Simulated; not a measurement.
# ZrGe: a trial structure relaxed

Aim: relax ZrGe from this start, structure listed in a database for this formula (Pnma, No. 62), and see where it ends.

Program: an electronic-structure code. Level of theory: DFT PBE, scalar-relativistic, plane waves, PAW. These are calculated values, not measurements.

**1. The system as given**

It takes space group Pnma (No. 62, orthorhombic). The conventional cell has a = 7.096 Å, b = 3.915 Å, c = 5.413 Å, α = 90.00°, β = 90.00°, γ = 90.00°. Zr (site symmetry m) has 7 Ge at 2.75 to 3.05 Å as nearest neighbours. Ge (site symmetry m) has 2 Ge at 2.65 Å and 7 Zr at 2.75 to 3.05 Å as nearest neighbours.

Structure file:

```xyz
8
Lattice="7.0961 0.0000 0.0000 0.0000 3.9151 0.0000 0.0000 0.0000 5.4128" Properties=species:S:1:pos:R:3 pbc="T T T"
Zr    1.2495    0.9788    3.4148
Zr    5.8466    2.9363    1.9979
Zr    2.2986    2.9363    0.7085
Zr    4.7976    0.9788    4.7043
Ge    0.3429    0.9788    0.8238
Ge    6.7533    2.9363    4.5890
Ge    3.2052    2.9363    3.5302
Ge    3.8909    0.9788    1.8826
```

**2. Quick check of gap, pressure and forces**

input.yaml reads:

```yaml
crystal:
  lattice:
    - [7.09613347, 0.0, 0.0]
    - [0.0, 3.91511137, 0.0]
    - [0.0, 0.0, 5.41275154]
  atoms:
    - { symbol: Zr, position: [0.17607986, 0.25, 0.63088796] }
    - { symbol: Zr, position: [0.82392014, 0.75, 0.36911204] }
    - { symbol: Zr, position: [0.32392014, 0.75, 0.13088796] }
    - { symbol: Zr, position: [0.67607986, 0.25, 0.86911204] }
    - { symbol: Ge, position: [0.04831823, 0.25, 0.15219289] }
    - { symbol: Ge, position: [0.95168177, 0.75, 0.84780711] }
    - { symbol: Ge, position: [0.45168177, 0.75, 0.65219289] }
    - { symbol: Ge, position: [0.54831823, 0.25, 0.34780711] }
basis:
  ecutwfc: 420
kpoints:
  mp_grid: { grid: [4, 6, 4] }
hamiltonian:
  xc: pbe
scf:
  occupations: { method: gaussian, width: 0.1 }
  lower_state_search: "off"
output:
  forces: true
  stress: true
  eigenvalues: true
```

Run with:

```bash
$ dft run input.yaml --threads 1 --pin off --max-ram 2560MiB --backend cpu --events-out ev --progress --plain --runs-dir out
```

Log, cut to the lines that bear on the results:

```text
[...]
SCF converged after 7 iterations
Free energy (F): -33921.826894 eV
[...]
E sigma→0 (E₀):  -33921.824092 eV
Entropy (-TS):   -0.005604 eV (-0.700 meV/atom)
Fermi energy:    14.646023 eV
[...]
--- Forces (eV/Å), atoms counted from 1 ---
  atom   1  Zr     0.01280659     0.00000000    -0.00328521
  atom   2  Zr    -0.01280659     0.00000000     0.00328521
  atom   3  Zr    -0.01280659     0.00000000    -0.00328521
  atom   4  Zr     0.01280659     0.00000000     0.00328521
  atom   5  Ge    -0.02642862     0.00000000     0.03686525
  atom   6  Ge     0.02642862     0.00000000    -0.03686525
  atom   7  Ge     0.02642862     0.00000000     0.03686525
  atom   8  Ge    -0.02642862     0.00000000    -0.03686525
[...]
--- Stress (GPa, compression-positive) ---
        1.028698       0.000000       0.000000
        0.000000       1.427914       0.000000
        0.000000       0.000000       1.325517
  P = ⅓ Tr σ = 1.2607 GPa (12.607 kbar)
--- Band table (eV; the first three rows and the last of 36) ---
[...]
```

Run time: 22 s. Hardware: 1 thread of Arm Neoverse V1, shared host; peak memory 0.55 GiB.

From the probe: pressure 1.3 GPa, largest force 0.05 eV/Å, gap on this mesh none (metal). By this gap the next run takes a mesh of 6×10×8.

[end of part 1 of 3]
